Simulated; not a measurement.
# LaAgSb2: from the listed structure to its properties, part 3 of 3

The task, for LaAgSb2: find the equilibrium cell.

DFT PBE, scalar-relativistic, plane waves, PAW. The steps go on from the part before.

## (4) The relaxation

The input, input.yaml:

```yaml
crystal:
  lattice:
    - [3.1271373422, -3.1291162035, 0.0]
    - [3.1271373422, 3.1291162035, 0.0]
    - [0.0, 0.0, 11.0075523345]
  atoms:
    - { symbol: La, position: [0.75, 0.25, 0.2398985078] }
    - { symbol: La, position: [0.25, 0.75, 0.7601014922] }
    - { symbol: Ag, position: [0.25, 0.25, 0.5] }
    - { symbol: Ag, position: [0.75, 0.75, 0.5] }
    - { symbol: Sb, position: [0.25, 0.25, 0.0] }
    - { symbol: Sb, position: [0.75, 0.75, 0.0] }
    - { symbol: Sb, position: [0.75, 0.25, 0.6707119282] }
    - { symbol: Sb, position: [0.25, 0.75, 0.3292880718] }
basis:
  ecutwfc: 420
kpoints:
  mp_grid: { grid: [8, 8, 4] }
hamiltonian:
  xc: pbe
scf:
  occupations: { method: gaussian, width: 0.1 }
output:
  forces: true
  stress: true
  eigenvalues: true
relax:
  adjacent_minimum: "off"
  f_tol: 0.005
  max_steps: 80
  cell: { stress_tol: 0.05 }
```

Started as:

```bash
dft run input.yaml --threads 4 --pin off --max-ram 10240MiB --backend cpu --events-out ev --progress --plain --runs-dir out
```

Log:

```text
Warning: RAYON_NUM_THREADS=4 ignored (pool sized by the plan → 4); use --threads N
Engine: dft, aarch64-unknown-linux-gnu
Pseudopotentials: kind: paw
Pseudopotential: La, paw, valence charge 11, recommended cutoff 420 eV (normal), La.paw
Pseudopotential: Ag, paw, valence charge 19, recommended cutoff 420 eV (normal), Ag.paw
Pseudopotential: Sb, paw, valence charge 15, recommended cutoff 420 eV (normal), Sb.paw
Functional definition: PBE
  parameter kappa = 0.804
  parameter beta = 0.06672455060314922
  exchange = pbe_x(kappa = kappa, mu = beta*pi^2/3)
  correlation = pbe_c(beta = beta)
Crystal: 8 atoms, lattice volume = 215.422 Å³
Basis set: ecut = 420 eV, 4269 PW (Γ), exchange–correlation on 60×60×150 points (8 copies of the dense FFT grid, shifted against one another)
Bands: 72, of which v1, the nominal top of the filled ones, is band 60 counted from 1 (59 counted from 0)
Symmetry: 8 space group operations
Space group: Cmme (ITA 67), of the structure as read, at distance tolerance 6.0e-5 Å
k-points: 63 of 256
Non-local potential: La, projectors of the file, l = 0: 3, l = 1: 2, l = 2: 2, l = 3: 3
Non-local potential: Ag, projectors of the file, l = 0: 3, l = 1: 2, l = 2: 2, l = 3: 1
Non-local potential: Sb, projectors of the file, l = 0: 2, l = 1: 2, l = 2: 2, l = 3: 2
PAW form: soft (Blöchl's): semilocal exchange-correlation on the pseudo side does not see the compensation charge
PAW one-centre angular grid: La, 590 points (default); XC on 64 Gauss nodes
PAW one-centre angular grid: Ag, 590 points (default); XC on 64 Gauss nodes
PAW one-centre angular grid: Sb, 590 points (default); XC on 64 Gauss nodes
Initial density: superposition of atomic densities (neutral atoms: chi_scale 0, normalization atom), corrected by the library's trained network
Initial wavefunctions: pseudopotential atomic-orbital guess
Functional: x = pbe(κ = 0.804, μ = 0.2195149727645171), c = pbe(β = 0.06672455060314922)
SCF iter   1: F=—  HF=-53625.230971 eV  |F-HF|=—  |Δ(HF+E_count)|=         —  Δρ=2.98e-3  dr2=4.15e-2  ethr=1.77e-3  ⟨swp⟩=6.6  Hψ=16345  notcnv=0
preconditioner: auto → Kerker (q_TF=auto, 2.475 Å⁻¹)  [metal: Δε(μ)=0.087 eV  Ē_g=8.448 eV  σ=0.100 eV  W_gap=0.46  n_scr=56 (ndim 8)  ℏωp=19.6 eV  f_vac=0.000  D(μ)=1.86/eV (n_scr^D=4)]
SCF iter   2: F=—  HF=-53625.233109 eV  |F-HF|=—  |Δ(HF+E_count)|=   2.14e-3  Δρ=1.73e-3  dr2=1.53e-2  ethr=3.46e-5  ⟨swp⟩=2.0  Hψ=8968  notcnv=0
SCF iter   3: F=—  HF=-53625.233663 eV  |F-HF|=—  |Δ(HF+E_count)|=   5.54e-4  Δρ=4.45e-4  dr2=2.70e-3  ethr=1.27e-5  ⟨swp⟩=2.0  Hψ=4736  notcnv=0
SCF iter   4: F=—  HF=-53625.233524 eV  |F-HF|=—  |Δ(HF+E_count)|=   1.40e-4  Δρ=2.14e-4  dr2=5.42e-4  ethr=2.25e-6  ⟨swp⟩=2.0  Hψ=5138  notcnv=0
SCF iter   5: F=—  HF=-53625.233478 eV  |F-HF|=—  |Δ(HF+E_count)|=   4.56e-5  Δρ=1.00e-4  dr2=1.70e-4  ethr=4.51e-7  ⟨swp⟩=2.0  Hψ=4429  notcnv=0
SCF iter   6: F=—  HF=-53625.233461 eV  |F-HF|=—  |Δ(HF+E_count)|=   1.65e-5  Δρ=3.82e-5  dr2=2.17e-5  ethr=1.42e-7  ⟨swp⟩=2.0  Hψ=4778  notcnv=0
SCF iter   7: F=—  HF=-53625.233371 eV  |F-HF|=—  |Δ(HF+E_count)|=   9.00e-5  Δρ=1.42e-5  dr2=1.54e-6  ethr=1.81e-8  ⟨swp⟩=2.0  Hψ=5984  notcnv=0  defer=6
SCF iter   8: F=—  HF=-53625.233371 eV  |F-HF|=—  |Δ(HF+E_count)|=   5.15e-8  Δρ=6.56e-6  dr2=1.14e-7  ethr=1.28e-9  ⟨swp⟩=2.0  Hψ=6850  notcnv=0  defer=6
SCF iter   9: F=-53625.233371 eV  HF=-53625.233371 eV  |F-HF|=1.36e-8  |Δ(HF+E_count)|=  2.04e-10  Δρ=2.32e-6  dr2=2.10e-8  ethr=8.33e-11  ⟨swp⟩=11.3  Hψ=23714  notcnv=0
SCF 1 converged in 9 iterations: F = -53625.233371 eV  dr2 = 2.10e-8
relax step   1: F+E_penalty+E_count = -53625.23337144 eV  Δ(F+E_penalty+E_count) = +0.000e0 eV  max|allowed force component| = 1.993e-2 eV/Å  Δτ_max = 0.0000 Å  P = +0.052 GPa  Ω = 215.422 Å³  (9 SCF iters, dr2 threshold 1.00e-7 eV, accepted)
Crystal: 8 atoms, lattice volume = 215.764 Å³
Initial density: handed on by an earlier stage of this run
Initial wavefunctions: those handed on with the density
iter 1 solved again at ethr=2.27e-6 eV; its pass at ethr=3.10e-3 eV (dr2=2.73e-3 eV) is discarded
SCF iter   1: F=—  HF=-53625.234669 eV  |F-HF|=—  |Δ(HF+E_count)|=         —  Δρ=4.06e-4  dr2=2.46e-3  ethr=2.27e-6  ⟨swp⟩=2.7  Hψ=22307  notcnv=0
preconditioner: auto → Resta (q_TF=auto, 2.474 Å⁻¹)  ε∞=6.4  [insulator: Δε(μ)=0.096 eV  Ē_g=8.444 eV  σ=0.100 eV  W_gap=0.50  n_scr=56 (ndim 8)  ℏωp=19.6 eV  f_vac=0.000  D(μ)=1.94/eV (n_scr^D=4)  ε∞_Penn≈6.4]
SCF iter   2: F=—  HF=-53625.234327 eV  |F-HF|=—  |Δ(HF+E_count)|=   3.41e-4  Δρ=2.12e-4  dr2=2.67e-4  ethr=2.05e-6  ⟨swp⟩=2.0  Hψ=4957  notcnv=0
preconditioner: auto → Kerker (q_TF=auto, 2.474 Å⁻¹)  [metal: Δε(μ)=0.095 eV  Ē_g=8.444 eV  σ=0.100 eV  W_gap=0.50  n_scr=56 (ndim 8)  ℏωp=19.6 eV  f_vac=0.000  D(μ)=1.90/eV (n_scr^D=4)]
SCF iter   3: F=—  HF=-53625.234261 eV  |F-HF|=—  |Δ(HF+E_count)|=   6.64e-5  Δρ=1.02e-4  dr2=5.54e-5  ethr=2.22e-7  ⟨swp⟩=2.0  Hψ=7702  notcnv=0
SCF iter   4: F=—  HF=-53625.234156 eV  |F-HF|=—  |Δ(HF+E_count)|=   1.05e-4  Δρ=3.86e-5  dr2=1.18e-5  ethr=4.62e-8  ⟨swp⟩=2.1  Hψ=6808  notcnv=0
SCF iter   5: F=—  HF=-53625.234155 eV  |F-HF|=—  |Δ(HF+E_count)|=   1.55e-6  Δρ=1.30e-5  dr2=5.65e-7  ethr=9.86e-9  ⟨swp⟩=2.0  Hψ=5910  notcnv=0
SCF iter   6: F=—  HF=-53625.234155 eV  |F-HF|=—  |Δ(HF+E_count)|=   1.80e-8  Δρ=5.16e-6  dr2=1.07e-7  ethr=8.76e-11  ⟨swp⟩=8.2  Hψ=24072  notcnv=0
SCF iter   7: F=-53625.234155 eV  HF=-53625.234155 eV  |F-HF|=3.82e-9  |Δ(HF+E_count)|=   1.47e-9  Δρ=1.45e-6  dr2=1.07e-8  ethr=8.76e-11  ⟨swp⟩=4.1  Hψ=14532  notcnv=0
SCF 2 converged in 7 iterations: F = -53625.234155 eV  dr2 = 1.07e-8
relax step   2: F+E_penalty+E_count = -53625.23415488 eV  Δ(F+E_penalty+E_count) = -7.834e-4 eV  max|allowed force component| = 3.233e-2 eV/Å  Δτ_max = 0.0035 Å  P = -0.097 GPa  Ω = 215.764 Å³  energy of the carried Pulay correction = -6.600e-5 eV  (7 SCF iters, dr2 threshold 1.05e-7 eV, accepted)
Crystal: 8 atoms, lattice volume = 215.378 Å³
Basis set: ecut = 420 eV, 4245 PW (Γ), exchange–correlation on 60×60×150 points (8 copies of the dense FFT grid, shifted against one another)
iter 1 solved again at ethr=1.20e-6 eV; its pass at ethr=3.10e-3 eV (dr2=1.44e-3 eV) is discarded
SCF iter   1: F=—  HF=-53625.234855 eV  |F-HF|=—  |Δ(HF+E_count)|=         —  Δρ=2.96e-4  dr2=1.54e-3  ethr=1.20e-6  ⟨swp⟩=2.3  Hψ=19521  notcnv=0
preconditioner: auto → Kerker (q_TF=auto, 2.475 Å⁻¹)  [metal: Δε(μ)=0.085 eV  Ē_g=8.448 eV  σ=0.100 eV  W_gap=0.45  n_scr=56 (ndim 8)  ℏωp=19.6 eV  f_vac=0.000  D(μ)=1.85/eV (n_scr^D=4)]
SCF iter   2: F=—  HF=-53625.234758 eV  |F-HF|=—  |Δ(HF+E_count)|=   9.76e-5  Δρ=1.81e-4  dr2=9.11e-4  ethr=1.20e-6  ⟨swp⟩=1.0  Hψ=4536  notcnv=0
SCF iter   3: F=—  HF=-53625.234640 eV  |F-HF|=—  |Δ(HF+E_count)|=   1.18e-4  Δρ=1.07e-4  dr2=1.10e-4  ethr=7.59e-7  ⟨swp⟩=2.0  Hψ=4900  notcnv=0
SCF iter   4: F=—  HF=-53625.234624 eV  |F-HF|=—  |Δ(HF+E_count)|=   1.63e-5  Δρ=4.62e-5  dr2=2.05e-5  ethr=9.13e-8  ⟨swp⟩=2.0  Hψ=6896  notcnv=0
SCF iter   5: F=—  HF=-53625.234510 eV  |F-HF|=—  |Δ(HF+E_count)|=   1.14e-4  Δρ=1.60e-5  dr2=1.36e-6  ethr=1.71e-8  ⟨swp⟩=2.0  Hψ=6754  notcnv=0
SCF iter   6: F=—  HF=-53625.234510 eV  |F-HF|=—  |Δ(HF+E_count)|=   1.41e-7  Δρ=4.25e-6  dr2=9.13e-8  ethr=1.14e-9  ⟨swp⟩=2.0  Hψ=6594  notcnv=0
SCF iter   7: F=-53625.234510 eV  HF=-53625.234510 eV  |F-HF|=2.15e-9  |Δ(HF+E_count)|=   8.77e-9  Δρ=1.61e-6  dr2=9.10e-9  ethr=5.45e-11  ⟨swp⟩=7.4  Hψ=22905  notcnv=0
SCF 3 converged in 7 iterations: F = -53625.234510 eV  dr2 = 9.10e-9
relax step   3: F+E_penalty+E_count = -53625.23450962 eV  Δ(F+E_penalty+E_count) = -3.547e-4 eV  max|allowed force component| = 4.151e-3 eV/Å  Δτ_max = 0.0055 Å  P = +0.014 GPa  Ω = 215.378 Å³  energy of the carried Pulay correction = +8.461e-6 eV  (7 SCF iters, dr2 threshold 6.53e-8 eV, accepted)
Initial wavefunctions: pseudopotential atomic-orbital guess (no wavefunctions were taken with the density)
iter 1 solved again at ethr=1.06e-6 eV; its pass at ethr=3.10e-3 eV (dr2=1.27e-3 eV) is discarded
SCF iter   1: F=—  HF=-53625.234599 eV  |F-HF|=—  |Δ(HF+E_count)|=         —  Δρ=7.23e-6  dr2=2.79e-8  ethr=1.06e-6  ⟨swp⟩=3.3  Hψ=29678  notcnv=0
eigensolver tolerance schedule: the retry pair's looser diagonalisation over-reported the residual by 45626.60 of it (diagonalisation noise at an unbounded share of the residual, at the tolerance the schedule requests for it); recorded, not acted on — ethr = c·dr2/N_el stays at c = 1.0e-1
preconditioner: auto → Kerker (q_TF=auto, 2.475 Å⁻¹)  [metal: Δε(μ)=0.094 eV  Ē_g=8.452 eV  σ=0.100 eV  W_gap=0.49  n_scr=56 (ndim 8)  ℏωp=19.6 eV  f_vac=0.000  D(μ)=1.88/eV (n_scr^D=4)]
SCF iter   2: F=—  HF=-53625.234491 eV  |F-HF|=—  |Δ(HF+E_count)|=   1.08e-4  Δρ=3.89e-6  dr2=1.27e-8  ethr=2.33e-11  ⟨swp⟩=4.0  Hψ=15734  notcnv=0
SCF iter   3: F=—  HF=-53625.234491 eV  |F-HF|=—  |Δ(HF+E_count)|=   1.58e-8  Δρ=1.63e-6  dr2=3.37e-9  ethr=1.06e-11  ⟨swp⟩=2.0  Hψ=5683  notcnv=0
SCF iter   4: F=—  HF=-53625.234491 eV  |F-HF|=—  |Δ(HF+E_count)|=   2.90e-9  Δρ=7.99e-7  dr2=1.43e-9  ethr=2.81e-12  ⟨swp⟩=2.0  Hψ=6254  notcnv=0
SCF iter   5: F=—  HF=-53625.234491 eV  |F-HF|=—  |Δ(HF+E_count)|=  4.73e-10  Δρ=2.36e-7  dr2=2.59e-10  ethr=1.19e-12  ⟨swp⟩=2.0  Hψ=6253  notcnv=0
SCF iter   6: F=-53625.234491 eV  HF=-53625.234491 eV  |F-HF|=4.37e-11  |Δ(HF+E_count)|=  3.64e-11  Δρ=6.11e-8  dr2=4.70e-11  ethr=1.00e-12  ⟨swp⟩=4.7  Hψ=20755  notcnv=0
SCF 4 converged in 6 iterations: F = -53625.234491 eV  dr2 = 4.70e-11
relax step   4: F+E_penalty+E_count = -53625.23449073 eV  Δ(F+E_penalty+E_count) = +1.889e-5 eV  max|allowed force component| = 4.157e-3 eV/Å  Δτ_max = 0.0000 Å  P = +0.014 GPa  Ω = 215.378 Å³  stress off target by 1.89e-2 GPa  SCF on the basis re-selected at this cell (its energy is not comparable with the rows above)  (6 SCF iters)
basis re-selected at this cell: Δ(F+E_penalty+E_count) = +1.889e-5 eV, ΔP = -0.000 GPa vs the last step (what re-selecting the basis moved, of the pressure what is left beyond the Pulay correction that the steps carried, after the strain that the cell walked since its last selection, with what the two solves' SCF thresholds leave and, on support functions, any second-order correction that the steps lacked; it is no measure of the basis error at this ecutwfc). This SCF's stress stands 1.89e-2 GPa from its target on what of the cell is left free (relax.cell.stress_tol is 5.00e-2 GPa) and its largest allowed force component is 4.16e-3 eV/Å (relax.f_tol is 5.00e-3 eV/Å): within both
SCF converged after 6 iterations
Free energy (F): -53625.234491 eV
Harris-Foulkes:  -53625.234491 eV  (|F-HF|=4.37e-11)
Internal energy: -53625.225099 eV  (E = F + TS)
E sigma→0 (E₀):  -53625.229795 eV
Entropy (-TS):   -0.009392 eV (-1.174 meV/atom)
Fermi energy:    11.981639 eV
--- Per-component energies (eV) ---
  E_band       = -1262.585266
  E_kinetic    = 2267.030519
  E_local      = -14818.706588  (includes V_loc(G=0)·N_el)
  E_nonlocal   = 1803.505630
  E_hartree    = 6786.788546
  E_xc         = -1203.259517
  E_vxc        = -1151.731238  (∫ρ·V_xc dr)
  E_paw        = -36943.210410  (= ΣΔE_a)
  E_vpaw       = -2936.260763  (= ΣTr[D̂ρ^β])
  E_aug_tail   = 0.000613  (compensation charges beyond the density's cutoff)
  E_ewald      = -11517.373891
  E_smearing   = -0.009392  (= −TS)
  E_closure    = -0.000000  (closes the sum)
  Σ components = -53625.234491   (vs F -53625.234491, Δ=0.00e0)
--- Forces (eV/Å), atoms counted from 1 ---
  atom   1  La     0.00000000     0.00000000     0.00000027
  atom   2  La     0.00000000     0.00000000    -0.00000027
  atom   3  Ag     0.00000000     0.00000000     0.00000000
  atom   4  Ag     0.00000000     0.00000000     0.00000000
  atom   5  Sb     0.00000000     0.00000000     0.00000000
  atom   6  Sb     0.00000000     0.00000000     0.00000000
  atom   7  Sb     0.00000000     0.00000000     0.00415676
  atom   8  Sb     0.00000000     0.00000000    -0.00415676
  max |Σ_I F_I| component: 0.00e0 eV/Å
--- Stress (GPa, compression-positive) ---
        0.013226       0.000000       0.000000
        0.000000       0.010327       0.000000
        0.000000       0.000000       0.018924
  P = ⅓ Tr σ = 0.0142 GPa (0.142 kbar)
--- Band table (eV; the first three rows and the last of 63) ---
  k-point 0: bands = ["-79.9703", "-79.9670", "-43.4744", "-43.4691", "-43.4486", "-43.4485", "-43.4196", "-43.4195", "-20.6162", "-20.6156", "-16.8770", "-16.8104", "-16.7197", "-16.6529", "-16.6502", "-16.6501", "-16.6247", "-16.6082", "-16.6082", "-16.5419", "-16.3241", "-16.3241", "-16.3212", "-16.3212", "-16.3212", "-16.3212", "-16.2982", "-16.2979", "-16.2859", "-16.2850", "-4.4973", "-4.4214", "-4.2837", "-4.2837", "-4.2801", "-4.2801", "1.0077", "2.3844", "2.7429", "5.8889", "6.6449", "6.6672", "6.8274", "6.9076", "6.9077", "7.7849", "7.7882", "7.7883", "8.2661", "8.6643", "8.7439", "9.0426", "9.1014", "9.1020", "10.7984", "10.7984", "10.9435", "11.2858", "12.2975", "12.2975", "12.3328", "13.3586", "13.6697", "13.8926", "13.8928", "13.9101", "13.9101", "13.9323", "14.0473", "14.0602", "14.0905", "14.1670"]
  k-point 1: bands = ["-79.9703", "-79.9670", "-43.4744", "-43.4691", "-43.4486", "-43.4485", "-43.4195", "-43.4195", "-20.6161", "-20.6156", "-16.8770", "-16.8104", "-16.7197", "-16.6529", "-16.6502", "-16.6501", "-16.6247", "-16.6082", "-16.6082", "-16.5419", "-16.3241", "-16.3240", "-16.3212", "-16.3212", "-16.3212", "-16.3212", "-16.2982", "-16.2979", "-16.2859", "-16.2850", "-4.4913", "-4.4277", "-4.2841", "-4.2841", "-4.2797", "-4.2797", "1.0257", "2.2933", "2.8180", "5.8897", "6.5992", "6.7440", "6.8274", "6.9068", "6.9069", "7.7794", "7.7884", "7.7886", "8.2661", "8.3898", "8.7439", "9.1095", "9.1100", "9.4179", "10.7712", "10.7713", "10.9977", "11.0701", "12.2605", "12.3250", "12.3250", "13.3465", "13.6571", "13.8876", "13.8876", "13.9031", "13.9033", "13.9789", "14.0452", "14.0627", "14.0961", "14.1534"]
  k-point 2: bands = ["-79.9703", "-79.9670", "-43.4744", "-43.4691", "-43.4486", "-43.4485", "-43.4195", "-43.4195", "-20.6160", "-20.6157", "-16.8770", "-16.8104", "-16.7197", "-16.6529", "-16.6502", "-16.6501", "-16.6247", "-16.6082", "-16.6082", "-16.5419", "-16.3241", "-16.3240", "-16.3212", "-16.3212", "-16.3212", "-16.3212", "-16.2982", "-16.2978", "-16.2859", "-16.2850", "-4.4838", "-4.4356", "-4.2844", "-4.2844", "-4.2793", "-4.2793", "1.0446", "2.2207", "2.8736", "5.8904", "6.5818", "6.7956", "6.8274", "6.9059", "6.9060", "7.7740", "7.7887", "7.7889", "8.2285", "8.2661", "8.7439", "9.1176", "9.1181", "9.7316", "10.7447", "10.7448", "10.8084", "11.0582", "12.1813", "12.3520", "12.3520", "13.3358", "13.6497", "13.8659", "13.8659", "13.9125", "13.9127", "14.0113", "14.0437", "14.0647", "14.1014", "14.1457"]
  k-point 62: bands = ["-79.9686", "-79.9686", "-43.4717", "-43.4717", "-43.4513", "-43.4513", "-43.4172", "-43.4171", "-20.5991", "-20.5991", "-16.7877", "-16.7876", "-16.7604", "-16.7604", "-16.6545", "-16.6545", "-16.6042", "-16.6042", "-16.5620", "-16.5620", "-16.3227", "-16.3227", "-16.3227", "-16.3227", "-16.3214", "-16.3214", "-16.2954", "-16.2954", "-16.2801", "-16.2801", "-4.4684", "-4.4684", "-4.4615", "-4.4615", "-4.3660", "-4.3660", "2.9621", "2.9621", "3.3667", "3.3673", "6.7987", "6.7988", "7.2311", "7.2312", "7.3542", "7.3543", "7.4559", "7.4560", "7.6862", "7.6865", "7.9655", "7.9656", "9.8065", "9.8067", "9.8490", "9.8493", "10.1670", "10.1672", "10.4124", "10.4128", "13.5801", "13.5801", "13.8006", "13.8007", "13.8963", "13.8963", "14.0876", "14.0876", "14.0900", "14.0900", "14.1223", "14.1223"]
--- Relaxed structure (3 steps of the walk, 3 accepted, 1 SCFs on fresh bases) ---
  F+E_penalty+E_count = -53625.23449073 eV   max|allowed force component| = 4.157e-3 eV/Å   (the final SCF, on the basis selected at the relaxed cell)
  cell:  # Å, volume = 215.3779 Å³
    - [3.134951139222658, -3.135091562108713, 0.0]
    - [3.134951139222658, 3.135091562108713, 0.0]
    - [0.0, 0.0, 10.956958998142241]
  atoms:
    - { symbol: La, position: [0.75, 0.25, 0.24008241633442504] }
    - { symbol: La, position: [0.25, 0.75, 0.7599175836655749] }
    - { symbol: Ag, position: [0.25, 0.25, 0.5] }
    - { symbol: Ag, position: [0.7499999999999999, 0.7499999999999999, 0.5] }
    - { symbol: Sb, position: [0.25, 0.25, 0.0] }
    - { symbol: Sb, position: [0.7499999999999999, 0.7499999999999999, 0.0] }
    - { symbol: Sb, position: [0.75, 0.25, 0.670554905224481] }
    - { symbol: Sb, position: [0.25, 0.75, 0.3294450947755189] }
```

Wall time 69 s (4 threads of Arm Neoverse V1, shared host); peak memory 1.1 GiB.

Relaxation path:

| step | E - E(step 1) (eV/cell) | largest force component (eV/Å) | pressure (GPa) | volume (Å³) |
| --- | --- | --- | --- | --- |
| 1 | 0.0000 | 0.0199 | 0.05 | 215.42 |
| 2 | -0.0008 | 0.0323 | -0.10 | 215.76 |
| 3 | -0.0011 | 0.0042 | 0.01 | 215.38 |
| 4 | -0.0011 | 0.0042 | 0.01 | 215.38 |

Step 1 is the start. Step 4 repeats the geometry before it on a plane-wave basis chosen anew for that cell, so its energy need not be comparable with the rows above.

|  | before | after | change |
| --- | --- | --- | --- |
| a (Å) | 4.424 | 4.434 | +0.2 % |
| b (Å) | 4.424 | 4.434 | +0.2 % |
| c (Å) | 11.008 | 10.957 | -0.5 % |
| γ (°) | 90.04 | 90.00 | 0.0 % |
| volume (Å³/atom) | 26.93 | 26.92 | 0.0 % |
| shortest distance (Å) | 2.902 | 2.899 | -0.1 % |
| space group (0.01 Å) | P4/nmm | P4/nmm | same |

## (5) Outcome

This closing draws on all 3 parts. Changes of volume or cell count from the first structure of part 1.

```
            quantity                                                                       value
        relaxed cell  a = 4.434 Å, b = 4.434 Å, c = 10.957 Å, α = 90.00°, β = 90.00°, γ = 90.00°
space group (0.01 Å)                                                            P4/nmm (No. 129)
              volume                                                               26.92 Å³/atom
```

In words: The relaxed volume is 12.7 % larger than at the start. Measured lattice constant a of LaAgSb2: 4.3941 Å (240 K; “Successive destruction of charge density wave states by pressure in LaAgSb2”, 2021, arxiv:2102.04612). This calculation gives 4.434 Å (+0.9 %). 2 values of this kind are on record (4.3915 to 4.3941 Å); this one was drawn at random, those with a stated uncertainty first. Measured lattice constant c of LaAgSb2: 10.8485 Å (powder; “Effects of physical and chemical pressure on charge density wave transitions in LaAg1-xAuxSb2 single crystals”, 2022, arxiv:2211.11873). This calculation gives 10.957 Å (+1.0 %). 3 values of this kind are on record (10.84 to 10.868 Å); this one was drawn at random among those near their median, those with a stated uncertainty first. That is the cell relaxed with PBE, without thermal expansion or zero-point motion. The runs treat La, Sb without spin-orbit coupling.
